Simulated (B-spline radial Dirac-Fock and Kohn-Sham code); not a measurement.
**Np⁹⁺: core levels and X-ray properties**

Wanted for the Np⁹⁺ ion: its X-ray form factor and Compton profile and the binding energy of each subshell.

Program: B-spline radial Dirac-Fock and Kohn-Sham code, version 2. Model: a free atom or ion on a radial basis; each step names its model. All values are calculated, but those marked as tabulated.

### 1 The system

Neptunium as Np⁹⁺ in the configuration [Xe] 4f14 5d10 5f1 6s2 6p3.

* nuclear charge: 93
* electrons: 84
* mass number: 237
* nuclear rms radius: 5.7436 fm

Outer shells as boxes (Hund's rule, for the drawing alone; heavy ions are jj-coupled, and the calculation averages over the configuration):

```
[Xe] core
4f [↑↓][↑↓][↑↓][↑↓][↑↓][↑↓][↑↓]
5d [↑↓][↑↓][↑↓][↑↓][↑↓]
5f [↑ ][  ][  ][  ][  ][  ][  ]
6s [↑↓]
6p [↑ ][↑ ][↑ ]
```

### 2 Scattering by the electron cloud

Model: Dirac-Fock average of configuration, finite nucleus; form factor of the spherical density, Waller-Hartree incoherent function, impulse-approximation Compton profiles.

The run's settings:

```ini
task = scatter
Z = 93
charge = 9
configuration = 1s2 2s2 2p6 3s2 3p6 3d10 4s2 4p6 4d10 4f14 5s2 5p6 5d10 5f1 6s2 6p3
mass_number = 237
rms_radius = 5.7436  # fm
s = [0.0, 0.05, 0.1, 0.15, 0.2, 0.25, 0.3, 0.35, 0.4, 0.45, 0.5, 0.6, 0.7, 0.8, 0.9, 1.0, 1.1, 1.2, 1.4, 1.6, 1.8, 2.0, 2.5, 3.0, 3.5, 4.0, 5.0, 6.0]  # 1/A
pz = [0, 0.1, 0.15, 0.21, 0.31, 0.46, 0.67, 0.98, 1.4, 2.1, 3.1, 4.5, 6.5, 9.5, 14.0, 20.0, 30.0, 44.0, 64.0, 93.0, 140.0]  # a.u.
photon_energy = [1000, 5000, 8047.8, 17479.3, 50000, 100000, 500000, 1000000]  # eV
```

The program writes no log. Results of the run, from its result record (rounded, main fields):

```text
status: converged
form_factor [e]: [84.0, 83.445, 81.844, 79.374, 76.281, 72.825, 69.239, 65.697, 62.309, 59.131, 56.176, 50.898, 46.348, 42.4, 38.96, 35.941, 33.26, 30.846, 26.636, 23.114, 20.249, 18.011, 14.512, 12.449, 10.677, 9.0126, 6.5137, 5.2145]
incoherent: [4.2211e-11, 0.54187, 2.0352, 4.1576, 6.5578, 8.9815, 11.302, 13.484, 15.537, 17.483, 19.35, 22.917, 26.303, 29.5, 32.485, 35.233, 37.721, 39.945, 43.737, 46.96, 49.857, 52.528, 58.397, 63.058, 66.526, 69.111, 72.782, 75.332]
compton_total [1/a.u.]: [7.5144, 7.5021, 7.4869, 7.4605, 7.3974, 7.2594, 6.9893, 6.4846, 5.7904, 4.9088, 3.783, 2.6391, 1.9387, 1.1991, 0.61814, 0.31339, 0.12684, 0.04734, 0.016838, 0.0059141, 0.0017247]
shells: ["1s1/2", "2s1/2", "2p1/2", "2p3/2", "3s1/2", "3p1/2", "3p3/2", "3d3/2", "3d5/2", "4s1/2", "4p1/2", "4p3/2", "4d3/2", "4d5/2", "4f5/2", "4f7/2", "5s1/2", "5p1/2", "5p3/2", "5d3/2", "5d5/2", "5f5/2", "5f7/2", "6s1/2", "6p1/2", "6p3/2"]
occupation: [2.0, 2.0, 2.0, 4.0, 2.0, 2.0, 4.0, 4.0, 6.0, 2.0, 2.0, 4.0, 4.0, 6.0, 6.0, 8.0, 2.0, 2.0, 4.0, 4.0, 6.0, 0.42857, 0.57143, 2.0, 1.0, 2.0]
mean_momentum [a.u.]: [113.66, 40.377, 52.339, 41.855, 19.983, 23.766, 20.624, 24.789, 23.844, 10.689, 12.043, 10.745, 12.091, 11.702, 12.792, 12.603, 5.3751, 5.7802, 5.1995, 5.3561, 5.184, 4.5731, 4.5111, 2.687, 2.8136, 2.5731]
r2 [bohr^2]: 30.42
r_inverse [1/bohr]: 797.31
r1 [bohr]: 36.445
coherent [b]: [4614.4, 3420.3, 2579.6, 1264.1, 310.37, 102.03, 5.7035, 1.51]
incoherent_cross_section [b]: [0.45838, 6.2289, 10.299, 19.457, 31.095, 33.591, 23.511, 17.503]
radial_jk:
  5f: {"j0": [1.0, 0.9746, 0.90201, 0.79226, 0.65937, 0.51844, 0.38286, 0.26257, 0.16336, 0.087178, 0.033041, -0.021411, -0.029216, -0.016031, 0.002021, 0.017135, 0.026768, 0.03106, 0.028603, 0.019703, 0.010573, 0.0036368, -0.0037423, -0.0038422, -0.0024021, -0.0012108, -0.00014967, 5.695e-05], "j2": [0.0, 0.010108, 0.038373, 0.0792, 0.12499, 0.16803, 0.20214, 0.22359, 0.23128, 0.22626, 0.21102, 0.16225, 0.10747, 0.060779, 0.027435, 0.007117, -0.0029318, -0.0059509, -0.0014305, 0.0064755, 0.012228, 0.014819, 0.012558, 0.0072256, 0.0033851, 0.0012954, -6.3128e-05, -0.00018288], "j4": [0.0, 3.9449e-05, 0.00060106, 0.0028074, 0.0079425, 0.016872, 0.029651, 0.045459, 0.062815, 0.079965, 0.095265, 0.11578, 0.12033, 0.11133, 0.094029, 0.073539, 0.053575, 0.036266, 0.01233, 0.0011081, -0.0018887, -0.00076787, 0.0053811, 0.0079616, 0.0073628, 0.0056683, 0.0026526, 0.0010841], "j6": [0.0, 9.9637e-08, 6.0641e-06, 6.3587e-05, 0.00031884, 0.0010543, 0.0026564, 0.0055165, 0.0099052, 0.015877, 0.023235, 0.040335, 0.056878, 0.069101, 0.075205, 0.075283, 0.070576, 0.06272, 0.043417, 0.025659, 0.012697, 0.004728, -0.0007364, 0.00155, 0.0039383, 0.0049086, 0.0041847, 0.0026687], "r2": 1.3958, "r4": 3.1007, "r6": 10.135}
  6p: {"j0": [1.0, 0.95376, 0.82541, 0.64261, 0.44139, 0.25574, 0.10948, 0.012869, -0.036173, -0.047926, -0.035963, 0.010688, 0.040869, 0.042106, 0.026734, 0.0091994, -0.0025934, -0.0070342, -0.001937, 0.0063281, 0.0093825, 0.0077081, 0.00026521, -0.00035486, 0.0016508, 0.0024677, 0.0011487, 0.00013207], "j2": [0.0, 0.018342, 0.067497, 0.13215, 0.19329, 0.23476, 0.24779, 0.2323, 0.19501, 0.14614, 0.095871, 0.019111, -0.011346, -0.0079478, 0.0076218, 0.02056, 0.025573, 0.023483, 0.010333, 0.00017338, -0.0023135, -0.0001734, 0.0052242, 0.0032971, 0.00046764, -0.00031771, 0.00087353, 0.0012484], "r2": 2.5588, "r4": 9.0063, "r6": 40.716}
```

The scattering functions against s = sin θ / λ:

```
s (1/Å)  f (e)  f / N   S(s)
      0  84.00  1.000      0
  0.100  81.84  0.974  2.035
  0.200  76.28  0.908  6.558
  0.300  69.24  0.824  11.30
  0.400  62.31  0.742  15.54
  0.500  56.18  0.669  19.35
  0.700  46.35  0.552  26.30
  0.900  38.96  0.464  32.48
   1.10  33.26  0.396  37.72
   1.40  26.64  0.317  43.74
   1.80  20.25  0.241  49.86
   2.50  14.51  0.173  58.40
   3.50  10.68  0.127  66.53
   5.00  6.514  0.078  72.78
```

### 3 Binding energies

Model: Dirac-Fock average of configuration, Delta-SCF, finite nucleus, first-order Breit with its frequency dependence, self-energy and vacuum polarisation.

Settings, as recorded:

```ini
task = binding
```

The program writes no log. Results of the run, from its result record (rounded, main fields):

```text
status: converged
shells: ["K", "L1", "L2", "L3", "M1", "M2", "M3", "M4", "M5", "N1", "N2", "N3", "N4", "N5", "N6", "N7", "O1", "O2", "O3", "O4", "O5", "O6,7", "P1", "P2,3"]
total_energy_parts [Ha]: [-28828.4677, 43.72004, -4.6044683, -1.05886633, 35.5132976, -8.52072391]
koopmans [eV]: [119671.0, 22739.9, 21913.5, 17870.1, 5944.75, 5569.54, 4625.75, 4036.1, 3847.21, 1667.67, 1496.79, 1246.12, 973.549, 927.27, 567.805, 555.792, 485.908, 416.017, 355.391, 248.535, 239.126, 129.08, 170.19, 137.528]
dirac_coulomb [eV]: [119570.0, 22681.1, 21848.7, 17811.6, 5913.28, 5536.37, 4596.1, 4002.71, 3814.95, 1655.04, 1483.86, 1235.05, 962.197, 916.432, 556.118, 544.38, 482.4, "-", 352.667, 246.228, 236.99, 127.995, 169.688, 137.178]
gaunt [eV]: [-551.765, -67.376, -113.636, -71.6366, -13.3345, -22.5305, -13.7071, -10.0227, -7.01639, -3.04475, -5.26252, -2.8666, -1.62114, -0.904492, 0.110246, 0.433951, -0.659118, "-", -0.549581, -0.187785, -0.0504963, 0.135249, -0.158619, -0.175294]
retardation [eV]: [40.4908, 6.31213, 11.2226, 11.3191, 1.32101, 2.21152, 2.22678, 1.0746, 1.03245, 0.322926, 0.536603, 0.510296, 0.169188, 0.16184, -0.0717257, -0.0710002, 0.0685612, "-", 0.108927, 0.0190509, 0.0192812, -0.0179011, 0.0159742, 0.0268173]
breit_frequency [eV]: [12.9062, -1.06536, -0.434967, 5.83793, -0.286455, -0.470308, 1.24361, -0.097261, 0.0359531, -0.0864659, -0.150026, 0.319326, -0.0397323, -0.00397359, -0.0291349, -0.0232234, -0.0248971, "-", 0.0737544, -0.0109278, -0.00346308, -0.00532984, -0.00732944, 0.0087002]
self_energy [eV]: [-356.599, -58.6755, -5.40787, -5.37493, -13.7826, -1.60795, -1.41336, 0.892331, 0.412955, -3.66476, -0.34253, -0.296511, 0.281631, 0.165156, 0.250947, 0.205497, -0.899516, "-", -0.0373252, 0.0875775, 0.0618626, 0.050882, -0.230084, -0.00464902]
vacuum_polarisation [eV]: [90.5071, 14.3765, 1.74056, -0.430599, 3.36547, 0.447786, -0.136041, -0.153695, -0.143279, 0.902658, 0.109769, -0.0493963, -0.0509558, -0.0480918, -0.0391663, -0.0382215, 0.223483, "-", -0.0184379, -0.0163014, -0.0152926, -0.009202, 0.0575673, -0.00262267]
binding [eV]: [118805.0, 22574.7, 21742.1, 17751.4, 5890.56, 5514.42, 4584.32, 3994.4, 3809.27, 1649.47, 1478.75, 1232.67, 960.936, 915.802, 556.34, 544.887, 481.109, "-", 352.244, 246.12, 237.002, 128.149, 169.366, 137.031]
mean_radius [bohr]: [0.0134399, 0.0555929, 0.0450078, 0.0553348, 0.144672, 0.135965, 0.154454, 0.133311, 0.138763, 0.314189, 0.312566, 0.347822, 0.344331, 0.355027, 0.343803, 0.349055, 0.654665, 0.680236, 0.752421, 0.828692, 0.853702, 1.10823, 1.33555, 1.56268]
```

total_energy_parts: Dirac-Coulomb, Gaunt, retardation, frequency dependence, self-energy, vacuum polarisation. Blank entries are hole states that did not converge, or in which two open shells of one symmetry are about equally filled, where the average of configuration falls too low.

Each level as Koopmans' value plus corrections (eV):

```
     level        -ε  relaxation    Breit      QED   binding
    K (1s)  119671.1     -101.20  -498.37  -266.09  118805.4
   L1 (2s)   22739.9      -58.82   -62.13   -44.30   22574.7
L2 (2p1/2)   21913.5      -64.82  -102.85    -3.67   21742.1
L3 (2p3/2)   17870.1      -58.44   -54.48    -5.81   17751.4
   M1 (3s)    5944.7      -31.46   -12.30   -10.42    5890.6
M2 (3p1/2)    5569.5      -33.17   -20.79    -1.16    5514.4
M3 (3p3/2)    4625.8      -29.65   -10.24    -1.55    4584.3
M4 (3d3/2)    4036.1      -33.39    -9.05     0.74    3994.4
M5 (3d5/2)    3847.2      -32.26    -5.95     0.27    3809.3
   N1 (4s)    1667.7      -12.63    -2.81    -2.76    1649.5
N2 (4p1/2)    1496.8      -12.94    -4.88    -0.23    1478.7
N3 (4p3/2)    1246.1      -11.06    -2.04    -0.35    1232.7
N4 (4d3/2)     973.5      -11.35    -1.49     0.23     960.9
N5 (4d5/2)     927.3      -10.84    -0.75     0.12     915.8
N6 (4f5/2)     567.8      -11.69     0.01     0.21     556.3
N7 (4f7/2)     555.8      -11.41     0.34     0.17     544.9
   O1 (5s)     485.9       -3.51    -0.62    -0.68     481.1
O3 (5p3/2)     355.4       -2.72    -0.37    -0.06     352.2
O4 (5d3/2)     248.5       -2.31    -0.18     0.07     246.1
O5 (5d5/2)     239.1       -2.14    -0.03     0.05     237.0
 O6,7 (5f)     129.1       -1.08     0.11     0.04     128.1
   P1 (6s)     170.2       -0.50    -0.15    -0.17     169.4
 P2,3 (6p)     137.5       -0.35    -0.14    -0.01     137.0
```

### 4 What came out

| quantity | value |
| --- | --- |
| rms radius of the electron cloud | 0.602 bohr |
| form factor halves at | 0.81 1/Å |
| Compton profile at zero | 7.514 1/a.u. |
| deepest level listed, K (1s) | 118805.4 eV |
| least bound, O6,7 (5f) | 128.1 eV |
| ionisation energy, NIST (theoretical) | 136.000 eV |

In words: f falls from 84 to half of that at s = 0.81 1/Å. Incoherent scattering outweighs coherent from 500 keV on, among the energies asked. For K (1s), relaxation takes off 101 eV, Breit terms shift it by -498.37 and QED by -266.09 eV. NIST's ionisation energy differs by +7.85 eV from the least binding energy; the calculation averages open shells over their j components and terms. The Hartree-Fock and Dirac-Fock values hold no electron correlation.
